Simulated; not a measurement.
# W: biaxial against axial strain

The task, for W: strain the cell in the xy plane and along z independently.

Method: DFT r2SCAN, scalar-relativistic, plane waves, PAW.

## Step 1: The structure to begin with

The structure is cubic, space group Fm-3m (No. 225). Conventional cell: a = 4.060 Å, b = 4.060 Å, c = 4.060 Å, α = 90.00°, β = 90.00°, γ = 90.00°. W (site symmetry m-3m) is surrounded by 12 W at 2.87 Å.

Coordinates:

```cif
data_structure
_symmetry_space_group_name_H-M 'P 1'
_symmetry_Int_Tables_number 1
_cell_length_a 2.8709
_cell_length_b 2.8709
_cell_length_c 2.8709
_cell_angle_alpha 60.000
_cell_angle_beta 60.000
_cell_angle_gamma 60.000
_cell_volume 16.73
loop_
_atom_site_label
_atom_site_type_symbol
_atom_site_fract_x
_atom_site_fract_y
_atom_site_fract_z
_atom_site_occupancy
W1 W 0.00000 0.00000 0.00000 1
```

No relaxation comes first: the listed cell is the starting point.

## Step 2: Zero of energy

The reference gives a free energy of -10396.7307 eV, pressure -8.84 GPa, largest force 0.000 eV/Å and gap on the mesh none (metal). It was computed beforehand with the settings of the runs below.

## Step 3: Setting up biaxial against axial strain

The cell is strained by p along both x and y and by q along z, with fractional coordinates fixed.

## Step 4: Point p = -0.030, q = -0.030

input.yaml

```yaml
crystal:
  lattice:
    - [0.0, 1.9691, 1.9691]
    - [1.9691, 0.0, 1.9691]
    - [1.9691, 1.9691, 0.0]
  atoms:
    - { symbol: W, position: [0.0, 0.0, 0.0] }
basis:
  ecutwfc: 500
kpoints:
  mp_grid: { grid: [20, 20, 20] }
hamiltonian:
  xc: r2scan
scf:
  occupations: { method: gaussian, width: 0.15 }
output:
  forces: true
  stress: true
  eigenvalues: true
```

Launch:

```bash
> dft run input.yaml --threads 1 --pin off --max-ram 2560MiB --backend cpu --events-out ev --progress --plain --runs-dir out
```

What it wrote, cut to the lines that bear on the results:

```text
Warning: RAYON_NUM_THREADS=1 ignored (pool sized by the plan → 1); use --threads N
[...]
Pseudopotentials: kind: paw
Pseudopotential: W, paw, valence charge 14, recommended cutoff 500 eV (meta_gga), W.paw
Functional definition: r2SCAN
[...]
Crystal: 1 atoms, lattice volume = 15.270 Å³
Basis set: ecut = 500 eV, 387 PW (Γ), exchange–correlation on 96×96×96 points (64 copies of the dense FFT grid, shifted against one another)
Bands: 11, of which v1, the nominal top of the filled ones, is band 7 counted from 1 (6 counted from 0)
Symmetry: 48 space group operations
Space group: Fm-3m (ITA 225), of the structure as read, at distance tolerance 2.5e-5 Å
k-points: 256 of 8000
[...]
SCF converged after 6 iterations
Free energy (F): -10396.690216 eV
[...]
E sigma→0 (E₀):  -10396.683633 eV
Entropy (-TS):   -0.013166 eV (-13.166 meV/atom)
Fermi energy:    22.953611 eV
[...]
--- Forces (eV/Å), atoms counted from 1 ---
  atom   1  W     -0.00000000     0.00000000    -0.00000000
[...]
--- Stress (GPa, compression-positive) ---
       19.787494       0.000000       0.000000
        0.000000      19.787494      -0.000000
        0.000000      -0.000000      19.787494
  P = ⅓ Tr σ = 19.7875 GPa (197.875 kbar)
--- Band table (eV; the first three rows and the last of 256) ---
  k-point 0: bands = ["-52.4306", "-15.3012", "-15.3012", "-15.3012", "13.1198", "22.2640", "22.2640", "22.2640", "25.9905", "25.9905", "36.3050"]
[...]
```

Wall time 2.8 s (1 thread of Intel Xeon 6975P-C (Granite Rapids), shared host); peak memory 0.42 GiB.

## Step 5: At p = -0.030, q = 0.000

input.yaml: that of step 4 with these lines changed.

```diff
@@ -2,4 +2,4 @@
   lattice:
-    - [0.0, 1.9691, 1.9691]
-    - [1.9691, 0.0, 1.9691]
+    - [0.0, 1.9691, 2.03]
+    - [1.9691, 0.0, 2.03]
     - [1.9691, 1.9691, 0.0]
```

Launch:

```bash
> dft run input.yaml --threads 1 --pin off --max-ram 2560MiB --backend cpu --events-out ev --progress --plain --runs-dir out
```

What it wrote, cut to the lines that bear on the results:

```text
Warning: RAYON_NUM_THREADS=1 ignored (pool sized by the plan → 1); use --threads N
[...]
Pseudopotentials: kind: paw
Pseudopotential: W, paw, valence charge 14, recommended cutoff 500 eV (meta_gga), W.paw
Functional definition: r2SCAN
[...]
Crystal: 1 atoms, lattice volume = 15.742 Å³
Basis set: ecut = 500 eV, 403 PW (Γ), exchange–correlation on 96×96×96 points (64 copies of the dense FFT grid, shifted against one another)
[...]
Fermi energy:    22.211760 eV
[...]
--- Forces (eV/Å), atoms counted from 1 ---
  atom   1  W     -0.00000000     0.00000000     0.00000000
[...]
--- Stress (GPa, compression-positive) ---
        5.435495       0.000000       0.000000
        0.000000       5.435495      -0.000000
        0.000000       0.000000      16.892745
  P = ⅓ Tr σ = 9.2546 GPa (92.546 kbar)
--- Band table (eV; the first three rows and the last of 641) ---
  k-point 0: bands = ["-53.2768", "-16.2188", "-16.1861", "-16.1861", "12.4915", "21.2020", "21.6998", "21.6998", "24.7323", "25.4513", "35.5074"]
[...]
```

Run time: 6.3 s. Hardware: 1 thread of Intel Xeon 6975P-C (Granite Rapids), shared host; peak memory 0.5 GiB.

## Step 6: At p = -0.030, q = 0.030

input.yaml: that of step 5 with these lines changed.

```diff
@@ -2,4 +2,4 @@
   lattice:
-    - [0.0, 1.9691, 2.03]
-    - [1.9691, 0.0, 2.03]
+    - [0.0, 1.9691, 2.0909]
+    - [1.9691, 0.0, 2.0909]
     - [1.9691, 1.9691, 0.0]
```

Launch:

```bash
> dft run input.yaml --threads 1 --pin off --max-ram 2560MiB --backend cpu --events-out ev --progress --plain --runs-dir out
```

What it wrote, cut to the lines that bear on the results:

```text
Warning: RAYON_NUM_THREADS=1 ignored (pool sized by the plan → 1); use --threads N
[...]
Pseudopotentials: kind: paw
Pseudopotential: W, paw, valence charge 14, recommended cutoff 500 eV (meta_gga), W.paw
Functional definition: r2SCAN
[...]
Crystal: 1 atoms, lattice volume = 16.214 Å³
Basis set: ecut = 500 eV, 403 PW (Γ), exchange–correlation on 96×96×96 points (64 copies of the dense FFT grid, shifted against one another)
[...]
Fermi energy:    21.552352 eV
[...]
--- Forces (eV/Å), atoms counted from 1 ---
  atom   1  W      0.00000000     0.00000000     0.00000000
[...]
--- Stress (GPa, compression-positive) ---
       -5.259534       0.000000      -0.000000
        0.000000      -5.259534      -0.000000
       -0.000000      -0.000000      10.235443
  P = ⅓ Tr σ = -0.0945 GPa (-0.945 kbar)
--- Band table (eV; the first three rows and the last of 641) ---
  k-point 0: bands = ["-54.0804", "-17.0867", "-17.0203", "-17.0203", "11.9065", "20.2133", "21.1776", "21.1776", "23.5343", "24.9172", "34.7794"]
[...]
```

Run time: 6.4 s. Hardware: 1 thread of Intel Xeon 6975P-C (Granite Rapids), shared host; peak memory 0.5 GiB.

## Step 7: Point p = 0.000, q = -0.030

input.yaml: that of step 6 with these lines changed.

```diff
@@ -2,5 +2,5 @@
   lattice:
-    - [0.0, 1.9691, 2.0909]
-    - [1.9691, 0.0, 2.0909]
-    - [1.9691, 1.9691, 0.0]
+    - [0.0, 2.03, 1.9691]
+    - [2.03, 0.0, 1.9691]
+    - [2.03, 2.03, 0.0]
   atoms:
```

Launch:

```bash
> dft run input.yaml --threads 1 --pin off --max-ram 2560MiB --backend cpu --events-out ev --progress --plain --runs-dir out
```

What it wrote, cut to the lines that bear on the results:

```text
[...]
SCF converged after 6 iterations
Free energy (F): -10396.760006 eV
[...]
E sigma→0 (E₀):  -10396.753720 eV
Entropy (-TS):   -0.012573 eV (-12.573 meV/atom)
Fermi energy:    21.450448 eV
[...]
--- Forces (eV/Å), atoms counted from 1 ---
  atom   1  W     -0.00000000     0.00000000     0.00000000
[...]
--- Stress (GPa, compression-positive) ---
        4.171639       0.000000       0.000000
        0.000000       4.171639       0.000000
        0.000000       0.000000      -9.318904
  P = ⅓ Tr σ = -0.3252 GPa (-3.252 kbar)
--- Band table (eV; the first three rows and the last of 641) ---
  k-point 0: bands = ["-54.0991", "-17.0738", "-17.0738", "-17.0474", "11.8869", "20.6566", "20.6566", "21.1292", "23.8966", "24.5579", "34.7126"]
[...]
```

It took 6.2 s on 1 thread of Intel Xeon 6975P-C (Granite Rapids), shared host; peak memory 0.5 GiB.

## Step 8: Point p = 0.000, q = 0.030

input.yaml: that of step 7 with these lines changed.

```diff
@@ -2,4 +2,4 @@
   lattice:
-    - [0.0, 2.03, 1.9691]
-    - [2.03, 0.0, 1.9691]
+    - [0.0, 2.03, 2.0909]
+    - [2.03, 0.0, 2.0909]
     - [2.03, 2.03, 0.0]
```

Launch:

```bash
> dft run input.yaml --threads 1 --pin off --max-ram 2560MiB --backend cpu --events-out ev --progress --plain --runs-dir out
```

What it wrote, cut to the lines that bear on the results:

```text
[...]
SCF converged after 6 iterations
Free energy (F): -10396.703338 eV
[...]
E sigma→0 (E₀):  -10396.696543 eV
Entropy (-TS):   -0.013589 eV (-13.589 meV/atom)
Fermi energy:    20.013369 eV
[...]
--- Forces (eV/Å), atoms counted from 1 ---
  atom   1  W      0.00000000     0.00000000    -0.00000000
[...]
--- Stress (GPa, compression-positive) ---
      -19.548896       0.000000       0.000000
        0.000000     -19.548896      -0.000000
        0.000000       0.000000      -9.486348
  P = ⅓ Tr σ = -16.1947 GPa (-161.947 kbar)
--- Band table (eV; the first three rows and the last of 641) ---
  k-point 0: bands = ["-55.6629", "-18.7255", "-18.6953", "-18.6953", "10.7620", "19.1463", "19.5936", "19.5936", "22.2790", "22.9057", "33.1961"]
[...]
```

It took 6.6 s on 1 thread of Intel Xeon 6975P-C (Granite Rapids), shared host; peak memory 0.51 GiB.

## Step 9: p = 0.030, q = -0.030

input.yaml: that of step 8 with these lines changed.

```diff
@@ -2,5 +2,5 @@
   lattice:
-    - [0.0, 2.03, 2.0909]
-    - [2.03, 0.0, 2.0909]
-    - [2.03, 2.03, 0.0]
+    - [0.0, 2.0909, 1.9691]
+    - [2.0909, 0.0, 1.9691]
+    - [2.0909, 2.0909, 0.0]
   atoms:
```

Launch:

```bash
> dft run input.yaml --threads 1 --pin off --max-ram 2560MiB --backend cpu --events-out ev --progress --plain --runs-dir out
```

What it wrote, cut to the lines that bear on the results:

```text
[...]
SCF converged after 6 iterations
Free energy (F): -10396.742357 eV
[...]
E sigma→0 (E₀):  -10396.736521 eV
Entropy (-TS):   -0.011672 eV (-11.672 meV/atom)
Fermi energy:    20.119653 eV
[...]
--- Forces (eV/Å), atoms counted from 1 ---
  atom   1  W     -0.00000000     0.00000000     0.00000000
[...]
--- Stress (GPa, compression-positive) ---
       -9.471256       0.000000       0.000000
        0.000000      -9.471256       0.000000
        0.000000       0.000000     -29.617785
  P = ⅓ Tr σ = -16.1868 GPa (-161.868 kbar)
--- Band table (eV; the first three rows and the last of 641) ---
  k-point 0: bands = ["-55.6475", "-18.6988", "-18.6988", "-18.6626", "10.7796", "19.1969", "19.1969", "20.0629", "22.0021", "23.1616", "33.2631"]
[...]
```

Run time: 6.5 s. Hardware: 1 thread of Intel Xeon 6975P-C (Granite Rapids), shared host; peak memory 0.51 GiB.

## Step 10: p = 0.030, q = 0.000

input.yaml: that of step 9 with these lines changed.

```diff
@@ -2,4 +2,4 @@
   lattice:
-    - [0.0, 2.0909, 1.9691]
-    - [2.0909, 0.0, 1.9691]
+    - [0.0, 2.0909, 2.03]
+    - [2.0909, 0.0, 2.03]
     - [2.0909, 2.0909, 0.0]
```

Launch:

```bash
> dft run input.yaml --threads 1 --pin off --max-ram 2560MiB --backend cpu --events-out ev --progress --plain --runs-dir out
```

What it wrote, cut to the lines that bear on the results:

```text
Warning: RAYON_NUM_THREADS=1 ignored (pool sized by the plan → 1); use --threads N
[...]
Pseudopotentials: kind: paw
Pseudopotential: W, paw, valence charge 14, recommended cutoff 500 eV (meta_gga), W.paw
Functional definition: r2SCAN
[...]
Crystal: 1 atoms, lattice volume = 17.750 Å³
Basis set: ecut = 500 eV, 443 PW (Γ), exchange–correlation on 96×96×96 points (64 copies of the dense FFT grid, shifted against one another)
[...]
Fermi energy:    19.332593 eV
[...]
--- Forces (eV/Å), atoms counted from 1 ---
  atom   1  W     -0.00000000     0.00000000     0.00000000
[...]
--- Stress (GPa, compression-positive) ---
      -18.767127       0.000000       0.000000
        0.000000     -18.767127       0.000000
        0.000000       0.000000     -30.376513
  P = ⅓ Tr σ = -22.6369 GPa (-226.369 kbar)
--- Band table (eV; the first three rows and the last of 641) ---
  k-point 0: bands = ["-56.4091", "-19.4913", "-19.4913", "-19.4672", "10.2381", "18.6510", "18.6510", "19.0778", "21.5248", "22.1045", "32.4738"]
[...]
```

It took 6.5 s on 1 thread of Intel Xeon 6975P-C (Granite Rapids), shared host; peak memory 0.51 GiB.

## Step 11: At p = 0.030, q = 0.030

input.yaml: that of step 10 with these lines changed.

```diff
@@ -2,4 +2,4 @@
   lattice:
-    - [0.0, 2.0909, 2.03]
-    - [2.0909, 0.0, 2.03]
+    - [0.0, 2.0909, 2.0909]
+    - [2.0909, 0.0, 2.0909]
     - [2.0909, 2.0909, 0.0]
```

Launch:

```bash
> dft run input.yaml --threads 1 --pin off --max-ram 2560MiB --backend cpu --events-out ev --progress --plain --runs-dir out
```

What it wrote, cut to the lines that bear on the results:

```text
[...]
SCF converged after 6 iterations
Free energy (F): -10396.544195 eV
[...]
E sigma→0 (E₀):  -10396.536070 eV
Entropy (-TS):   -0.016249 eV (-16.249 meV/atom)
Fermi energy:    18.642382 eV
[...]
--- Forces (eV/Å), atoms counted from 1 ---
  atom   1  W     -0.00000000    -0.00000000    -0.00000000
[...]
--- Stress (GPa, compression-positive) ---
      -28.151192       0.000000       0.000000
        0.000000     -28.151192       0.000000
        0.000000       0.000000     -28.151192
  P = ⅓ Tr σ = -28.1512 GPa (-281.512 kbar)
--- Band table (eV; the first three rows and the last of 256) ---
  k-point 0: bands = ["-57.1367", "-20.2401", "-20.2401", "-20.2401", "9.7321", "18.1500", "18.1500", "18.1500", "21.0656", "21.0656", "31.7534"]
[...]
```

Wall time 3.1 s (1 thread of Intel Xeon 6975P-C (Granite Rapids), shared host); peak memory 0.43 GiB.

## Step 12: Point p = -0.030, q = -0.015

input.yaml: that of step 11 with these lines changed.

```diff
@@ -2,5 +2,5 @@
   lattice:
-    - [0.0, 2.0909, 2.0909]
-    - [2.0909, 0.0, 2.0909]
-    - [2.0909, 2.0909, 0.0]
+    - [0.0, 1.9691, 1.99955]
+    - [1.9691, 0.0, 1.99955]
+    - [1.9691, 1.9691, 0.0]
   atoms:
```

Launch:

```bash
> dft run input.yaml --threads 1 --pin off --max-ram 2560MiB --backend cpu --events-out ev --progress --plain --runs-dir out
```

What it wrote, cut to the lines that bear on the results:

```text
[...]
SCF converged after 6 iterations
Free energy (F): -10396.718715 eV
[...]
E sigma→0 (E₀):  -10396.712058 eV
Entropy (-TS):   -0.013314 eV (-13.314 meV/atom)
Fermi energy:    22.569200 eV
[...]
--- Forces (eV/Å), atoms counted from 1 ---
  atom   1  W      0.00000000    -0.00000000     0.00000000
[...]
--- Stress (GPa, compression-positive) ---
       12.089068       0.000000      -0.000000
        0.000000      12.089068      -0.000000
       -0.000000      -0.000000      18.791418
  P = ⅓ Tr σ = 14.3232 GPa (143.232 kbar)
--- Band table (eV; the first three rows and the last of 641) ---
  k-point 0: bands = ["-52.8578", "-15.7654", "-15.7490", "-15.7490", "12.8001", "21.7239", "21.9766", "21.9766", "25.3548", "25.7211", "35.8971"]
[...]
```

Wall time 6.2 s (1 thread of Intel Xeon 6975P-C (Granite Rapids), shared host); peak memory 0.5 GiB.

## Step 13: p = -0.030, q = 0.015

input.yaml: that of step 12 with these lines changed.

```diff
@@ -2,4 +2,4 @@
   lattice:
-    - [0.0, 1.9691, 1.99955]
-    - [1.9691, 0.0, 1.99955]
+    - [0.0, 1.9691, 2.06045]
+    - [1.9691, 0.0, 2.06045]
     - [1.9691, 1.9691, 0.0]
```

Launch:

```bash
> dft run input.yaml --threads 1 --pin off --max-ram 2560MiB --backend cpu --events-out ev --progress --plain --runs-dir out
```

What it wrote, cut to the lines that bear on the results:

```text
Warning: RAYON_NUM_THREADS=1 ignored (pool sized by the plan → 1); use --threads N
[...]
Pseudopotentials: kind: paw
Pseudopotential: W, paw, valence charge 14, recommended cutoff 500 eV (meta_gga), W.paw
Functional definition: r2SCAN
[...]
Crystal: 1 atoms, lattice volume = 15.978 Å³
Basis set: ecut = 500 eV, 403 PW (Γ), exchange–correlation on 96×96×96 points (64 copies of the dense FFT grid, shifted against one another)
[...]
Fermi energy:    21.876684 eV
[...]
--- Forces (eV/Å), atoms counted from 1 ---
  atom   1  W      0.00000000     0.00000000     0.00000000
[...]
--- Stress (GPa, compression-positive) ---
       -0.180667       0.000000       0.000000
        0.000000      -0.180667      -0.000000
        0.000000      -0.000000      13.621625
  P = ⅓ Tr σ = 4.4201 GPa (44.201 kbar)
--- Band table (eV; the first three rows and the last of 641) ---
  k-point 0: bands = ["-53.6839", "-16.6590", "-16.6093", "-16.6093", "12.1939", "20.6993", "21.4336", "21.4336", "24.1257", "25.1832", "35.1351"]
[...]
```

Run time: 6.3 s. Hardware: 1 thread of Intel Xeon 6975P-C (Granite Rapids), shared host; peak memory 0.5 GiB.

## Step 14: p = -0.015, q = -0.030

input.yaml: that of step 13 with these lines changed.

```diff
@@ -2,5 +2,5 @@
   lattice:
-    - [0.0, 1.9691, 2.06045]
-    - [1.9691, 0.0, 2.06045]
-    - [1.9691, 1.9691, 0.0]
+    - [0.0, 1.99955, 1.9691]
+    - [1.99955, 0.0, 1.9691]
+    - [1.99955, 1.99955, 0.0]
   atoms:
```

Launch:

```bash
> dft run input.yaml --threads 1 --pin off --max-ram 2560MiB --backend cpu --events-out ev --progress --plain --runs-dir out
```

What it wrote, cut to the lines that bear on the results:

```text
[...]
SCF converged after 6 iterations
Free energy (F): -10396.736428 eV
[...]
E sigma→0 (E₀):  -10396.729652 eV
Entropy (-TS):   -0.013552 eV (-13.552 meV/atom)
Fermi energy:    22.178212 eV
[...]
--- Forces (eV/Å), atoms counted from 1 ---
  atom   1  W     -0.00000000     0.00000000    -0.00000000
[...]
--- Stress (GPa, compression-positive) ---
       11.562346       0.000000       0.000000
        0.000000      11.562346       0.000000
        0.000000       0.000000       4.189986
  P = ⅓ Tr σ = 9.1049 GPa (91.049 kbar)
--- Band table (eV; the first three rows and the last of 641) ---
  k-point 0: bands = ["-53.2788", "-16.2055", "-16.2055", "-16.1904", "12.4865", "21.4413", "21.4413", "21.6876", "24.9184", "25.2702", "35.4898"]
[...]
```

Wall time 6 s (1 thread of Intel Xeon 6975P-C (Granite Rapids), shared host); peak memory 0.5 GiB.

## Step 15: p = -0.015, q = 0.000

input.yaml: that of step 14 with these lines changed.

```diff
@@ -2,4 +2,4 @@
   lattice:
-    - [0.0, 1.99955, 1.9691]
-    - [1.99955, 0.0, 1.9691]
+    - [0.0, 1.99955, 2.03]
+    - [1.99955, 0.0, 2.03]
     - [1.99955, 1.99955, 0.0]
```

Launch:

```bash
> dft run input.yaml --threads 1 --pin off --max-ram 2560MiB --backend cpu --events-out ev --progress --plain --runs-dir out
```

What it wrote, cut to the lines that bear on the results:

```text
[...]
SCF converged after 6 iterations
Free energy (F): -10396.748955 eV
[...]
E sigma→0 (E₀):  -10396.741874 eV
Entropy (-TS):   -0.014161 eV (-14.161 meV/atom)
Fermi energy:    21.418286 eV
[...]
--- Forces (eV/Å), atoms counted from 1 ---
  atom   1  W     -0.00000000     0.00000000    -0.00000000
[...]
--- Stress (GPa, compression-positive) ---
       -2.605507       0.000000       0.000000
        0.000000      -2.605507       0.000000
        0.000000       0.000000       3.956386
  P = ⅓ Tr σ = -0.4182 GPa (-4.182 kbar)
--- Band table (eV; the first three rows and the last of 641) ---
  k-point 0: bands = ["-54.1009", "-17.0785", "-17.0630", "-17.0630", "11.8821", "20.6433", "20.8836", "20.8836", "24.0599", "24.4022", "34.6950"]
[...]
```

It took 6.2 s on 1 thread of Intel Xeon 6975P-C (Granite Rapids), shared host; peak memory 0.5 GiB.

## Step 16: At p = -0.015, q = 0.030

input.yaml: that of step 15 with these lines changed.

```diff
@@ -2,4 +2,4 @@
   lattice:
-    - [0.0, 1.99955, 2.03]
-    - [1.99955, 0.0, 2.03]
+    - [0.0, 1.99955, 2.0909]
+    - [1.99955, 0.0, 2.0909]
     - [1.99955, 1.99955, 0.0]
```

Launch:

```bash
> dft run input.yaml --threads 1 --pin off --max-ram 2560MiB --backend cpu --events-out ev --progress --plain --runs-dir out
```

What it wrote, cut to the lines that bear on the results:

```text
[...]
SCF converged after 6 iterations
Free energy (F): -10396.756008 eV
[...]
E sigma→0 (E₀):  -10396.749652 eV
Entropy (-TS):   -0.012712 eV (-12.712 meV/atom)
Fermi energy:    20.764611 eV
[...]
--- Forces (eV/Å), atoms counted from 1 ---
  atom   1  W     -0.00000000     0.00000000    -0.00000000
[...]
--- Stress (GPa, compression-positive) ---
      -13.080736       0.000000       0.000000
        0.000000     -13.080736      -0.000000
        0.000000       0.000000      -0.058750
  P = ⅓ Tr σ = -8.7401 GPa (-87.401 kbar)
--- Band table (eV; the first three rows and the last of 641) ---
  k-point 0: bands = ["-54.8857", "-17.9220", "-17.8752", "-17.8752", "11.3189", "19.6710", "20.3666", "20.3666", "22.9025", "23.8878", "33.9690"]
[...]
```

Wall time 6.4 s (1 thread of Intel Xeon 6975P-C (Granite Rapids), shared host); peak memory 0.51 GiB.

## Step 17: At p = 0.000, q = -0.015

input.yaml: that of step 16 with these lines changed.

```diff
@@ -2,5 +2,5 @@
   lattice:
-    - [0.0, 1.99955, 2.0909]
-    - [1.99955, 0.0, 2.0909]
-    - [1.99955, 1.99955, 0.0]
+    - [0.0, 2.03, 1.99955]
+    - [2.03, 0.0, 1.99955]
+    - [2.03, 2.03, 0.0]
   atoms:
```

Launch:

```bash
> dft run input.yaml --threads 1 --pin off --max-ram 2560MiB --backend cpu --events-out ev --progress --plain --runs-dir out
```

What it wrote, cut to the lines that bear on the results:

```text
Warning: RAYON_NUM_THREADS=1 ignored (pool sized by the plan → 1); use --threads N
[...]
Pseudopotentials: kind: paw
Pseudopotential: W, paw, valence charge 14, recommended cutoff 500 eV (meta_gga), W.paw
Functional definition: r2SCAN
[...]
Crystal: 1 atoms, lattice volume = 16.480 Å³
Basis set: ecut = 500 eV, 411 PW (Γ), exchange–correlation on 96×96×96 points (64 copies of the dense FFT grid, shifted against one another)
[...]
Fermi energy:    21.049194 eV
[...]
--- Forces (eV/Å), atoms counted from 1 ---
  atom   1  W      0.00000000    -0.00000000     0.00000000
[...]
--- Stress (GPa, compression-positive) ---
       -2.391161       0.000000      -0.000000
        0.000000      -2.391161      -0.000000
       -0.000000      -0.000000      -9.482618
  P = ⅓ Tr σ = -4.7550 GPa (-47.550 kbar)
--- Band table (eV; the first three rows and the last of 641) ---
  k-point 0: bands = ["-54.5022", "-17.4951", "-17.4951", "-17.4806", "11.5908", "20.3745", "20.3745", "20.6090", "23.6457", "23.9751", "34.3073"]
[...]
```

Run time: 6.3 s. Hardware: 1 thread of Intel Xeon 6975P-C (Granite Rapids), shared host; peak memory 0.5 GiB.

(Part 1 of 2 ends here.)
